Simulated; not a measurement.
**CHGeN (singlet): one geometry, many settings**

Aim: run CHGeN (singlet) at one geometry under a spread of methods and options, and see what each costs and gives.

Computed with an electronic-structure code, Gaussian basis. Level: the settings change from run to run.

23 further runs of the same task are left out: 8 that didn't finish, 15 set aside as unsound or not needed.

### Step 1. The system

The geometry is a PBE0/def2-TZVP stationary point (not a proven minimum) of the parent state, kept for this charge and spin. No spin-orbit coupling is included. The filled d shell of Ge may be among the frozen orbitals whatever the setting's name suggests; the logs give the count.

4 atoms, charge 0, spin multiplicity 1.

Atoms are counted from 1 here; the program's logs count them from 0.

Bond lengths: C1–N2 1.228 Å, C1–Ge3 2.120 Å, N2–Ge3 2.234 Å, N2–H4 1.014 Å. Angles: N2–C1–Ge3 78.8°, C1–N2–Ge3 68.6°, C1–N2–H4 135.3°, Ge3–N2–H4 156.2°, C1–Ge3–N2 32.6°.

### Step 2. CCSD(T) on RHF/6-31G

The input, in.yaml:

```yaml
crystal:
  periodic: [false, false, false]
  atoms:
    - {symbol: C, position_ang: [0.000000, -0.784995, 1.378769]}
    - {symbol: N, position_ang: [0.000000, 0.418069, 1.625258]}
    - {symbol: Ge, position_ang: [0.000000, 0.035580, -0.575618]}
    - {symbol: H, position_ang: [0.000000, 0.980237, 2.468801]}
basis:
  gaussian: {orbitals: 6-31G}
magnetization: {spin_polarized: false}
correlation: {method: ccsd_t, electrons: outside_noble_gas}
scf: {lower_state_search: light}
```

Command:

```sh
dft run in.yaml --threads 1 --pin off --events-out ev --progress --plain --max-ram 2393MiB
```

What it wrote, shortened:

```text
Functional definition: HF
  name "HF"
  cite "Fock, Z. Phys. 61, 126 (1930) doi:10.1007/BF01340294"
  parent pbe
[...]
541 factors; integrals over basis functions are off by at most 5.4e-4 eV
[...]
mean field -58987.33301095 eV, -2167.7445051022 hartree, gradient 6.9e-6 eV, S^2 0.000000; 7 other end points of the search recorded, 0 dependent functions left out; unrestricted orbitals would lower it
determinant -58987.33301095 eV, -2167.7445051022 hartree, with singles and doubles -58994.48967799 eV, -2168.0075077647 hartree
determinant -58985.35429894 eV, -2167.6717887769 hartree, with singles and doubles -58992.37319342 eV, -2167.9297283916 hartree
16 core orbitals not correlated: weight in the atoms' cores, before any rotation towards them, 0.998 or more for the frozen orbitals, at most 0.002 for the correlated occupied ones
reference -58987.33301095 eV, -2167.7445051022 hartree; 7, 7 occupied and 26, 26 virtual orbitals, 541 factors
second order -6.61892447 eV of doubles, -0.00000000 eV of singles
cycle   1  -7.15538051 eV  change    1.3e-3 eV  update   2.5e-3
[...]
cycle   7  -7.15572732 eV  change    9.4e-7 eV  update   8.6e-6
perturbative correction -0.32621871 eV, -0.0119883166 hartree
Total energy: -58994.81495698 eV, -2168.0194615474 hartree
```

Run time: 1.9 s. Hardware: 1 thread of Arm Neoverse V2, shared host.

From the report: correlation -7.4819 eV; T1 0.031; largest double amplitude 0.12.

### Step 3. CCSD(T) on RHF/6-31G*

in.yaml, as its differences from that of step 2:

```diff
@@ -8,5 +8,5 @@
 basis:
-  gaussian: {orbitals: 6-31G}
+  gaussian: {orbitals: "6-31G*"}
 magnetization: {spin_polarized: false}
-correlation: {method: ccsd_t, electrons: outside_noble_gas}
-scf: {lower_state_search: light}
+correlation: {method: ccsd_t, electrons: valence}
+accuracy: high
```

Launched as before.

What it wrote, shortened:

```text
Functional definition: HF
  name "HF"
  cite "Fock, Z. Phys. 61, 126 (1930) doi:10.1007/BF01340294"
  parent pbe
[...]
1308 factors; integrals over basis functions are off by at most 4.4e-9 eV
[...]
mean field -58989.79674355 eV, -2167.8350456050 hartree, gradient 8.6e-8 eV, S^2 0.000000; 6 other end points of the search recorded, 0 dependent functions left out; unrestricted orbitals would lower it
determinant -58989.79674355 eV, -2167.8350456050 hartree, with singles and doubles -59004.38950085 eV, -2168.3713195446 hartree
determinant -58987.79957835 eV, -2167.7616511378 hartree, with singles and doubles -59002.32858994 eV, -2168.2955824654 hartree
11 core orbitals not correlated: weight in the atoms' cores, before any rotation towards them, 1.000 or more for the frozen orbitals, at most 0.000 for the correlated occupied ones
reference -58989.79674355 eV, -2167.8350456050 hartree; 12, 12 occupied and 44, 44 virtual orbitals, 1308 factors
second order -14.39911398 eV of doubles, -0.00000000 eV of singles
cycle   1  -14.59298179 eV  change   -2.2e-4 eV  update   2.8e-3
[...]
cycle  19  -14.59405458 eV  change   -1.6e-9 eV  update   2.8e-9
perturbative correction -0.58957465 eV, -0.0216664687 hartree
Total energy: -59004.98037277 eV, -2168.3930336872 hartree
```

Wall time 8 s (1 thread of Arm Neoverse V2, shared host).

From the report: correlation -15.1836 eV; T1 0.021; largest double amplitude 0.10.

### Step 4. BCCD(T)/6-31G

in.yaml, as its differences from that of step 3:

```diff
@@ -8,5 +8,6 @@
 basis:
-  gaussian: {orbitals: "6-31G*"}
+  gaussian: {orbitals: 6-31G, point_charges: [{charge: -1.00, position_ang: [3.634, 0.815, 0.274]}]}
 magnetization: {spin_polarized: false}
-correlation: {method: ccsd_t, electrons: valence}
-accuracy: high
+hamiltonian: {xc: {name: PBE}}
+correlation: {method: bccd_t, electrons: valence}
+output: {forces: true}
```

Launched as before.

What it wrote, shortened:

```text
Functional definition: PBE
  name "PBE"
  cite "Perdew, Burke & Ernzerhof, Phys. Rev. Lett. 77, 3865 (1996) doi:10.1103/PhysRevLett.77.3865"
  parent pbe
[...]
541 factors; integrals over basis functions are off by at most 5.4e-4 eV
[...]
mean field -59036.01221368 eV, -2169.5334328063 hartree, gradient 7.5e-6 eV, S^2 0.000000; 3 other end points of the search recorded, 0 dependent functions left out; unrestricted orbitals would lower it
[...]
unrestricted determinant -58988.13579713 eV, -2167.7740069500 hartree, S^2 1.0210
11 core orbitals not correlated: weight in the atoms' cores, before any rotation towards them, 1.000 or more for the frozen orbitals, at most 0.000 for the correlated occupied ones
reference -58986.89879858 eV, -2167.7285480918 hartree; 12, 12 occupied and 26, 26 virtual orbitals, 541 factors
second order -11.77628080 eV of doubles, -0.53890911 eV of singles
cycle   1  -11.15653983 eV  change     1.1e0 eV  update   1.2e-1
[...]
cycle  18  -11.72978612 eV  change   -3.8e-7 eV  update   6.6e-7
perturbative correction -0.41691719 eV, -0.0153214240 hartree
[...]
Total energy: -58999.04550189 eV, -2168.1749312050 hartree
Atom 0 at     0.000000    -0.784995     1.378769 Å, force     0.003556    -5.629211     0.671796 eV/Å
Atom 1 at     0.000000     0.418069     1.625258 Å, force    -0.142916     4.328611    -1.060629 eV/Å
Atom 2 at     0.000000     0.035580    -0.575618 Å, force     0.362937     1.176245     0.412114 eV/Å
Atom 3 at     0.000000     0.980237     2.468801 Å, force     0.067660     0.185077     0.072769 eV/Å
Dipole moment:     0.272060     0.345846    -0.024585 e Å
```

Wall time 6.5 s (1 thread of Arm Neoverse V2, shared host).

From the report: correlation -12.1467 eV; largest double amplitude 0.11.

### Step 5. BCCD on RHF/def2-SVP

in.yaml, as its differences from that of step 4:

```diff
@@ -8,6 +8,6 @@
 basis:
-  gaussian: {orbitals: 6-31G, point_charges: [{charge: -1.00, position_ang: [3.634, 0.815, 0.274]}]}
+  gaussian: {orbitals: def2-SVP}
 magnetization: {spin_polarized: false}
-hamiltonian: {xc: {name: PBE}}
-correlation: {method: bccd_t, electrons: valence}
+correlation: {method: bccd, electrons: valence}
+accuracy: high
 output: {forces: true}
```

The command is unchanged.

What it wrote, shortened:

```text
Functional definition: HF
  name "HF"
  cite "Fock, Z. Phys. 61, 126 (1930) doi:10.1007/BF01340294"
  parent pbe
[...]
1326 factors; integrals over basis functions are off by at most 4.4e-9 eV
[...]
mean field -58988.46406930 eV, -2167.7860707298 hartree, gradient 1.2e-8 eV, S^2 0.000000; 6 other end points of the search recorded, 0 dependent functions left out; unrestricted orbitals would lower it
determinant -58988.46406930 eV, -2167.7860707298 hartree, with singles and doubles -59002.11323345 eV, -2168.2876682605 hartree
determinant -58986.32856242 eV, -2167.7075922993 hartree, with singles and doubles -58999.95361725 eV, -2168.2083038289 hartree
11 core orbitals not correlated: weight in the atoms' cores, before any rotation towards them, 1.000 or more for the frozen orbitals, at most 0.000 for the correlated occupied ones
reference -58988.46406930 eV, -2167.7860707298 hartree; 12, 12 occupied and 42, 42 virtual orbitals, 1326 factors
second order -13.29267145 eV of doubles, -0.00000000 eV of singles
cycle   1  -13.58861566 eV  change    6.1e-2 eV  update   1.5e-2
[...]
cycle  23  -13.59467340 eV  change   9.4e-10 eV  update   1.9e-9
[...]
Total energy: -59002.05874270 eV, -2168.2856657625 hartree
Atom 0 at     0.000000    -0.784995     1.378769 Å, force     0.000000    -3.354291     0.692090 eV/Å
Atom 1 at     0.000000     0.418069     1.625258 Å, force     0.000000     2.263697    -2.434795 eV/Å
Atom 2 at     0.000000     0.035580    -0.575618 Å, force     0.000000     0.978791     1.461014 eV/Å
Atom 3 at     0.000000     0.980237     2.468801 Å, force    -0.000000     0.111803     0.281691 eV/Å
Dipole moment:     0.000000     0.368083    -0.072354 e Å
```

Run time: 24 s. Hardware: 1 thread of Arm Neoverse V2, shared host; peak memory 0.39 GiB.

From the report: correlation -13.5947 eV; largest double amplitude 0.11.

### Step 6. CCSD on UHF/6-31G*

in.yaml, as its differences from that of step 5:

```diff
@@ -8,6 +8,5 @@
 basis:
-  gaussian: {orbitals: def2-SVP}
-magnetization: {spin_polarized: false}
-correlation: {method: bccd, electrons: valence}
+  gaussian: {orbitals: "6-31G*"}
+magnetization: {spin_polarized: true, initial_magnetization: 0}
+correlation: {method: ccsd, electrons: outside_noble_gas}
 accuracy: high
-output: {forces: true}
```

Same command.

What it wrote, shortened:

```text
Functional definition: HF
  name "HF"
  cite "Fock, Z. Phys. 61, 126 (1930) doi:10.1007/BF01340294"
  parent pbe
[...]
1308 factors; integrals over basis functions are off by at most 4.4e-9 eV
[...]
mean field -58990.58987371 eV, -2167.8641926010 hartree, gradient 1.7e-8 eV, S^2 1.064329; 19 other end points of the search recorded, 0 dependent functions left out
determinant -58990.58987371 eV, -2167.8641926010 hartree, with singles and doubles -59000.16824471 eV, -2168.2161912427 hartree
determinant -58990.01418998 eV, -2167.8430366141 hartree, with singles and doubles -59000.01691913 eV, -2168.2106301303 hartree
determinant -58989.79674355 eV, -2167.8350456050 hartree, with singles and doubles -59000.11100467 eV, -2168.2140877100 hartree
determinant -58988.22370913 eV, -2167.7772376563 hartree, with singles and doubles -58998.20103077 eV, -2168.1438974639 hartree
[...]
determinant -58990.58987371 eV, -2167.8641926010 hartree, with singles and doubles -59000.17133639 eV, -2168.2163048600 hartree
determinant -58990.01418998 eV, -2167.8430366141 hartree, with singles and doubles -59000.06532981 eV, -2168.2124091900 hartree
determinant -58989.79674355 eV, -2167.8350456050 hartree, with singles and doubles -59000.11158041 eV, -2168.2141088682 hartree
16 core orbitals not correlated: weight in the atoms' cores, before any rotation towards them, 0.999 or more for the frozen orbitals, at most 0.001 for the correlated occupied ones
reference -58990.58987371 eV, -2167.8641926010 hartree; 7, 7 occupied and 44, 44 virtual orbitals, 1308 factors
second order -8.80702566 eV of doubles, -0.00000000 eV of singles
cycle   1  -9.58145936 eV  change    3.3e-6 eV  update   2.6e-6
[...]
cycle  17  -9.58146032 eV  change  -7.0e-10 eV  update   1.0e-9
WARN: the results are in doubt because among natural orbitals full CI differs from the method by +0.141 eV
Total energy: -59000.17133403 eV, -2168.2163047732 hartree
In doubt: among natural orbitals full CI differs from the method by +0.141 eV
```

It took 48 s on 1 thread of Arm Neoverse V2, shared host.

From the report: ⟨S²⟩ of the determinant 1.064 (pure singlet: 0.00); correlation -9.5815 eV; T1 0.030; largest double amplitude 0.09. The determinant is far from a pure spin state, so its energy mixes those of several spin states (harmless only where they are near-degenerate, as at dissociation). The program marks this result as in doubt; its last lines say why.

### Step 7. All runs side by side

 † marks a result that the program doubts.

| level | correlated | functions | energy (eV) | time |
| --- | --- | --- | --- | --- |
| CCSD(T) on RHF/6-31G | outside noble gas | 49 | -58994.8150 | 1.9 s |
| CCSD(T) on RHF/6-31G* | valence | 67 | -59004.9804 | 8 s |
| BCCD(T)/6-31G (beside a point charge, on PBE orbitals) | valence | 49 | -58999.0455 | 6.5 s |
| BCCD on RHF/def2-SVP | valence | 65 | -59002.0587 | 24 s |
| CCSD on UHF/6-31G* † | outside noble gas | 67 | -59000.1713 | 48 s |

### Step 8. Outcome

| quantity | value |
| --- | --- |
| runs | 5 |
| quickest | CCSD(T) on RHF/6-31G, 1.9 s |
| slowest | CCSD on UHF/6-31G* †, 48 s |

In words: Total energies in different bases, with other cores or another treatment of relativity can't be set against each other. CCSD on UHF/6-31G* † took 25 times as long as CCSD(T) on RHF/6-31G; the jobs differ in more than the method.
